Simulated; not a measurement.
**MoHO (doublet): PBE, BLYP, r2SCAN, PBE0, B3LYP over vertical spin and charge gaps and displaced geometries, def2-SVP**

How well do these functionals follow the top wave-function level for MoHO (doublet) over vertical spin and charge gaps and displaced geometries?

Method: def2-SVP, all electrons in the functionals; program: unnamed code, Gaussian basis.

Plan: PBE, BLYP, r2SCAN, PBE0, B3LYP, at charge 0, doublet; charge 0, quartet; charge 1, singlet; charge 1, triplet; displaced geometry v1; displaced geometry v2 (not every functional at every point).

15 further runs of the same task are left out: 7 that didn't finish, 8 set aside as unsound or not needed. Runs told in other sessions of the task aren't counted.

### 1 The system

The geometry is a PBE0/def2-TZVP stationary point (not a proven minimum). No spin-orbit coupling is included. Elements past krypton take def2 core potentials.

3 atoms, charge 0, spin multiplicity 2.

Atoms are counted from 1 here; the program's logs count them from 0.

Bond lengths: Mo1–O2 1.645 Å, Mo1–H3 1.722 Å. Angles: O2–Mo1–H3 112.1°.

Geometry (Å):

```xyz
3
HMoO
Mo    0.0000   -0.0336    0.2252
O     0.0000    0.1069   -1.4142
H     0.0000    1.4999    1.0079
```

No dispersion term is added. B3LYP takes the VWN-RPA correlation.

The geometry shown and the zero of energy belong to the point charge 0, doublet. The yardstick, UCCSD(T), and other wave-function levels (R restricted, U unrestricted, valence and pair active spaces) come from earlier runs.

### 2 PBE, charge 0, doublet

Input file in.yaml:

```yaml
crystal:
  periodic: [false, false, false]
  atoms:
    - {symbol: Mo, position_ang: [0.000000, -0.033589, 0.225249]}
    - {symbol: O, position_ang: [0.000000, 0.106921, -1.414198]}
    - {symbol: H, position_ang: [0.000000, 1.499931, 1.007894]}
basis:
  gaussian: {orbitals: def2-SVP}
magnetization: {spin_polarized: true, initial_magnetization: 1}
hamiltonian: {xc: {name: PBE}}
output: {orbitals: {seedname: orbitals}}
```

Run with:

```bash
$ dft run in.yaml --threads 1 --pin off --events-out ev --progress --plain --max-ram 2393MiB
```

The program printed (excerpt; [...] marks lines left out):

```text
Functional definition: PBE
  name "PBE"
  cite "Perdew, Burke & Ernzerhof, Phys. Rev. Lett. 77, 3865 (1996) doi:10.1103/PhysRevLett.77.3865"
  parent pbe
[...]
504 factors; their error is unknown
[...]
mean field -3914.16480275 eV, -143.8429033847 hartree, gradient 8.4e-6 eV, S^2 1.440598; 6 other end points of the search recorded, 0 dependent functions left out
reference -3914.16484884 eV, -143.8429050786 hartree; 12, 11 occupied and 38, 39 virtual orbitals, 504 factors
Total energy: -3914.16484884 eV, -143.8429050786 hartree
```

It took 18 s on 1 thread of Arm Neoverse V1, shared host.

From the report: ⟨S²⟩ of the determinant 1.441 (pure doublet: 0.75). The determinant of PBE (⟨S²⟩ 1.44) is far from a pure spin state, so its energy mixes those of several spin states; that is harmless only where they are near-degenerate.

### 3 PBE, charge 0, quartet

in.yaml, as its differences from that of step 2:

```diff
@@ -8,3 +8,3 @@
   gaussian: {orbitals: def2-SVP}
-magnetization: {spin_polarized: true, initial_magnetization: 1}
+magnetization: {spin_polarized: true, initial_magnetization: 3}
 hamiltonian: {xc: {name: PBE}}
```

Same command.

The program printed (excerpt; [...] marks lines left out):

```text
Functional definition: PBE
  name "PBE"
  cite "Perdew, Burke & Ernzerhof, Phys. Rev. Lett. 77, 3865 (1996) doi:10.1103/PhysRevLett.77.3865"
  parent pbe
[...]
504 factors; their error is unknown
[...]
mean field -3914.52451276 eV, -143.8561224838 hartree, gradient 1.5e-5 eV, S^2 3.770049; 6 other end points of the search recorded, 0 dependent functions left out
reference -3914.52456075 eV, -143.8561242474 hartree; 13, 10 occupied and 37, 40 virtual orbitals, 504 factors
Total energy: -3914.52456075 eV, -143.8561242474 hartree
```

It took 6.5 s on 1 thread of Arm Neoverse V1, shared host.

From the report: ⟨S²⟩ of the determinant 3.770 (pure quartet: 3.75).

From charge 0, doublet: -0.360 eV.

### 4 PBE, charge 1, singlet

in.yaml, as its differences from that of step 3:

```diff
@@ -8,3 +8,4 @@
   gaussian: {orbitals: def2-SVP}
-magnetization: {spin_polarized: true, initial_magnetization: 3}
+total_charge: 1
+magnetization: {spin_polarized: true, initial_magnetization: 0}
 hamiltonian: {xc: {name: PBE}}
```

The command is unchanged.

The program printed (excerpt; [...] marks lines left out):

```text
Functional definition: PBE
  name "PBE"
  cite "Perdew, Burke & Ernzerhof, Phys. Rev. Lett. 77, 3865 (1996) doi:10.1103/PhysRevLett.77.3865"
  parent pbe
[...]
504 factors; their error is unknown
[...]
mean field -3906.36059222 eV, -143.5561039376 hartree, gradient 4.1e-6 eV, S^2 0.931915; 13 other end points of the search recorded, 0 dependent functions left out
reference -3906.36064617 eV, -143.5561059203 hartree; 11, 11 occupied and 39, 39 virtual orbitals, 504 factors
Total energy: -3906.36064617 eV, -143.5561059203 hartree
```

Wall time 18 s (1 thread of Arm Neoverse V1, shared host).

From the report: ⟨S²⟩ of the determinant 0.932 (pure singlet: 0.00). The determinant of PBE (⟨S²⟩ 0.93) is far from a pure spin state, so its energy mixes those of several spin states; that is harmless only where they are near-degenerate.

From charge 0, doublet: +7.804 eV.

### 5 PBE, charge 1, triplet

in.yaml, as its differences from that of step 4:

```diff
@@ -9,3 +9,3 @@
 total_charge: 1
-magnetization: {spin_polarized: true, initial_magnetization: 0}
+magnetization: {spin_polarized: true, initial_magnetization: 2}
 hamiltonian: {xc: {name: PBE}}
```

Same command.

The program printed (excerpt; [...] marks lines left out):

```text
Functional definition: PBE
  name "PBE"
  cite "Perdew, Burke & Ernzerhof, Phys. Rev. Lett. 77, 3865 (1996) doi:10.1103/PhysRevLett.77.3865"
  parent pbe
[...]
504 factors; their error is unknown
[...]
mean field -3906.65792841 eV, -143.5670308412 hartree, gradient 7.4e-5 eV, S^2 2.027643; 7 other end points of the search recorded, 0 dependent functions left out
reference -3906.65798306 eV, -143.5670328494 hartree; 12, 10 occupied and 38, 40 virtual orbitals, 504 factors
Total energy: -3906.65798306 eV, -143.5670328494 hartree
```

Wall time 7 s (1 thread of Arm Neoverse V1, shared host).

From the report: ⟨S²⟩ of the determinant 2.028 (pure triplet: 2.00).

From charge 0, doublet: +7.507 eV.

### 6 PBE, displaced geometry v1

Input file in.yaml:

```yaml
crystal:
  periodic: [false, false, false]
  atoms:
    - {symbol: Mo, position_ang: [-0.000303, -0.031687, 0.227309]}
    - {symbol: O, position_ang: [-0.001136, 0.092680, -1.423291]}
    - {symbol: H, position_ang: [0.046828, 1.545000, 0.956188]}
basis:
  gaussian: {orbitals: def2-SVP}
magnetization: {spin_polarized: true, initial_magnetization: 1}
hamiltonian: {xc: {name: PBE}}
output: {orbitals: {seedname: orbitals}}
```

Same command.

The program printed (excerpt; [...] marks lines left out):

```text
Functional definition: PBE
  name "PBE"
  cite "Perdew, Burke & Ernzerhof, Phys. Rev. Lett. 77, 3865 (1996) doi:10.1103/PhysRevLett.77.3865"
  parent pbe
[...]
504 factors; their error is unknown
[...]
mean field -3914.17382811 eV, -143.8432350606 hartree, gradient 5.1e-6 eV, S^2 1.437574; 9 other end points of the search recorded, 0 dependent functions left out
reference -3914.17387419 eV, -143.8432367543 hartree; 12, 11 occupied and 38, 39 virtual orbitals, 504 factors
Total energy: -3914.17387419 eV, -143.8432367543 hartree
```

Run time: 20 s. Hardware: 1 thread of Arm Neoverse V1, shared host.

From the report: ⟨S²⟩ of the determinant 1.438 (pure doublet: 0.75). The determinant of PBE (⟨S²⟩ 1.44) is far from a pure spin state, so its energy mixes those of several spin states; that is harmless only where they are near-degenerate.

From charge 0, doublet: -0.009 eV.

### 7 PBE, displaced geometry v2

Input file in.yaml:

```yaml
crystal:
  periodic: [false, false, false]
  atoms:
    - {symbol: Mo, position_ang: [0.024143, -0.034560, 0.223577]}
    - {symbol: O, position_ang: [-0.140732, 0.114323, -1.404277]}
    - {symbol: H, position_ang: [-0.064111, 1.474910, 1.009635]}
basis:
  gaussian: {orbitals: def2-SVP}
magnetization: {spin_polarized: true, initial_magnetization: 1}
hamiltonian: {xc: {name: PBE}}
output: {orbitals: {seedname: orbitals}}
```

Same command.

The program printed (excerpt; [...] marks lines left out):

```text
Functional definition: PBE
  name "PBE"
  cite "Perdew, Burke & Ernzerhof, Phys. Rev. Lett. 77, 3865 (1996) doi:10.1103/PhysRevLett.77.3865"
  parent pbe
[...]
504 factors; their error is unknown
[...]
mean field -3914.16054135 eV, -143.8427467813 hartree, gradient 8.9e-6 eV, S^2 1.432587; 6 other end points of the search recorded, 0 dependent functions left out
reference -3914.16058738 eV, -143.8427484727 hartree; 12, 11 occupied and 38, 39 virtual orbitals, 504 factors
Total energy: -3914.16058738 eV, -143.8427484727 hartree
```

Run time: 18 s. Hardware: 1 thread of Arm Neoverse V1, shared host.

From the report: ⟨S²⟩ of the determinant 1.433 (pure doublet: 0.75). The determinant of PBE (⟨S²⟩ 1.43) is far from a pure spin state, so its energy mixes those of several spin states; that is harmless only where they are near-degenerate.

From charge 0, doublet: +0.004 eV.

### 8 BLYP, charge 0, doublet

Input file in.yaml:

```yaml
crystal:
  periodic: [false, false, false]
  atoms:
    - {symbol: Mo, position_ang: [0.000000, -0.033589, 0.225249]}
    - {symbol: O, position_ang: [0.000000, 0.106921, -1.414198]}
    - {symbol: H, position_ang: [0.000000, 1.499931, 1.007894]}
basis:
  gaussian: {orbitals: def2-SVP}
magnetization: {spin_polarized: true, initial_magnetization: 1}
hamiltonian: {xc: {name: BLYP}}
```

Launched as before.

The program printed (excerpt; [...] marks lines left out):

```text
Functional definition: BLYP
  name "BLYP"
  cite "Becke, Phys. Rev. A 38, 3098 (1988) doi:10.1103/PhysRevA.38.3098"
  cite "Lee, Yang & Parr, Phys. Rev. B 37, 785 (1988) doi:10.1103/PhysRevB.37.785"
[...]
504 factors; their error is unknown
[...]
mean field -3914.84572705 eV, -143.8679268914 hartree, gradient 7.8e-6 eV, S^2 1.399425; 9 other end points of the search recorded, 0 dependent functions left out
reference -3914.84600631 eV, -143.8679371541 hartree; 12, 11 occupied and 38, 39 virtual orbitals, 504 factors
Total energy: -3914.84600631 eV, -143.8679371541 hartree
```

It took 23 s on 1 thread of Arm Neoverse V1, shared host.

From the report: ⟨S²⟩ of the determinant 1.399 (pure doublet: 0.75). The determinant of BLYP (⟨S²⟩ 1.40) is far from a pure spin state, so its energy mixes those of several spin states; that is harmless only where they are near-degenerate.

### 9 BLYP, charge 1, triplet

in.yaml, as its differences from that of step 8:

```diff
@@ -8,3 +8,4 @@
   gaussian: {orbitals: def2-SVP}
-magnetization: {spin_polarized: true, initial_magnetization: 1}
+total_charge: 1
+magnetization: {spin_polarized: true, initial_magnetization: 2}
 hamiltonian: {xc: {name: BLYP}}
```

Same command.

The program printed (excerpt; [...] marks lines left out):

```text
Functional definition: BLYP
  name "BLYP"
  cite "Becke, Phys. Rev. A 38, 3098 (1988) doi:10.1103/PhysRevA.38.3098"
  cite "Lee, Yang & Parr, Phys. Rev. B 37, 785 (1988) doi:10.1103/PhysRevB.37.785"
[...]
504 factors; their error is unknown
[...]
mean field -3907.35121262 eV, -143.5925085659 hartree, gradient 3.5e-5 eV, S^2 2.020161; 7 other end points of the search recorded, 0 dependent functions left out
reference -3907.35152036 eV, -143.5925198753 hartree; 12, 10 occupied and 38, 40 virtual orbitals, 504 factors
Total energy: -3907.35152036 eV, -143.5925198753 hartree
```

Run time: 7.5 s. Hardware: 1 thread of Arm Neoverse V1, shared host.

From the report: ⟨S²⟩ of the determinant 2.020 (pure triplet: 2.00).

From charge 0, doublet: +7.494 eV.

### 10 BLYP, displaced geometry v2

Input file in.yaml:

```yaml
crystal:
  periodic: [false, false, false]
  atoms:
    - {symbol: Mo, position_ang: [0.024143, -0.034560, 0.223577]}
    - {symbol: O, position_ang: [-0.140732, 0.114323, -1.404277]}
    - {symbol: H, position_ang: [-0.064111, 1.474910, 1.009635]}
basis:
  gaussian: {orbitals: def2-SVP}
magnetization: {spin_polarized: true, initial_magnetization: 1}
hamiltonian: {xc: {name: BLYP}}
```

Same command.

The program printed (excerpt; [...] marks lines left out):

```text
Functional definition: BLYP
  name "BLYP"
  cite "Becke, Phys. Rev. A 38, 3098 (1988) doi:10.1103/PhysRevA.38.3098"
  cite "Lee, Yang & Parr, Phys. Rev. B 37, 785 (1988) doi:10.1103/PhysRevB.37.785"
[...]
504 factors; their error is unknown
[...]
mean field -3914.83777271 eV, -143.8676345747 hartree, gradient 3.5e-6 eV, S^2 1.390499; 8 other end points of the search recorded, 0 dependent functions left out
reference -3914.83805150 eV, -143.8676448200 hartree; 12, 11 occupied and 38, 39 virtual orbitals, 504 factors
Total energy: -3914.83805150 eV, -143.8676448200 hartree
```

Run time: 21 s. Hardware: 1 thread of Arm Neoverse V1, shared host.

From the report: ⟨S²⟩ of the determinant 1.390 (pure doublet: 0.75). The determinant of BLYP (⟨S²⟩ 1.39) is far from a pure spin state, so its energy mixes those of several spin states; that is harmless only where they are near-degenerate.

From charge 0, doublet: +0.008 eV.

### 11 r2SCAN, charge 0, doublet

Input file in.yaml:

```yaml
crystal:
  periodic: [false, false, false]
  atoms:
    - {symbol: Mo, position_ang: [0.000000, -0.033589, 0.225249]}
    - {symbol: O, position_ang: [0.000000, 0.106921, -1.414198]}
    - {symbol: H, position_ang: [0.000000, 1.499931, 1.007894]}
basis:
  gaussian: {orbitals: def2-SVP}
magnetization: {spin_polarized: true, initial_magnetization: 1}
hamiltonian: {xc: {name: r2SCAN}}
output: {forces: true}
```

Same command.

The program printed:

```text
Functional definition: r2SCAN
  name "r2SCAN"
  cite "Furness, Kaplan, Ning, Perdew & Sun, J. Phys. Chem. Lett. 11, 8208 (2020) doi:10.1021/acs.jpclett.0c02405"
  cite "Furness, Kaplan, Ning, Perdew & Sun, J. Phys. Chem. Lett. 11, 9248 (2020) doi:10.1021/acs.jpclett.0c03077"
  parent r2scan
  parameter k0 = 0.174
  parameter k1 = 0.065
  parameter a1 = 4.9479
  exchange = r2scan_x(k0 = k0, k1 = k1, a1 = a1)
  correlation = r2scan_c
504 factors; their error is unknown
mean field evaluation 1: about -3909.5893 eV, gradient 3.6e1 eV
mean field evaluation 2: about -3812.6329 eV, gradient 1.5e2 eV
mean field evaluation 4: about -3913.4242 eV, gradient 1.8e1 eV
mean field evaluation 8: about -3915.0357 eV, gradient 4.5e-1 eV
mean field evaluation 16: about -3915.0106 eV, gradient 2.8e-2 eV
mean field evaluation 32: about -3915.3299 eV, gradient 2.0e-5 eV
mean field evaluation 64: about -3915.0823 eV, gradient 1.1e-1 eV
mean field evaluation 96: about -3914.5094 eV, gradient 8.8e0 eV
mean field evaluation 128: about -3915.0825 eV, gradient 3.0e-2 eV
mean field evaluation 160: about -3915.3067 eV, gradient 4.9e-1 eV
mean field -3915.32985258 eV, -143.8857181765 hartree, gradient 3.8e-6 eV, S^2 1.548665; 8 other end points of the search recorded, 0 dependent functions left out
the calculation of the forces begins
reference -3915.32988216 eV, -143.8857192635 hartree; 12, 11 occupied and 38, 39 virtual orbitals, 504 factors
Total energy: -3915.32988216 eV, -143.8857192635 hartree
Atom 0 at     0.000000    -0.033589     0.225249 Å, force     0.000001    -0.063427     0.702469 eV/Å
Atom 1 at     0.000000     0.106921    -1.414198 Å, force    -0.000000     0.057164    -0.709567 eV/Å
Atom 2 at     0.000000     1.499931     1.007894 Å, force    -0.000000     0.006263     0.007098 eV/Å
Dipole moment:     0.008214    -0.404053     0.476254 e Å
```

It took 45 s on 1 thread of Arm Neoverse V1, shared host.

From the report: ⟨S²⟩ of the determinant 1.549 (pure doublet: 0.75). The determinant of r2SCAN (⟨S²⟩ 1.55) is far from a pure spin state, so its energy mixes those of several spin states; that is harmless only where they are near-degenerate.

(Continued in part 2 of 3.)
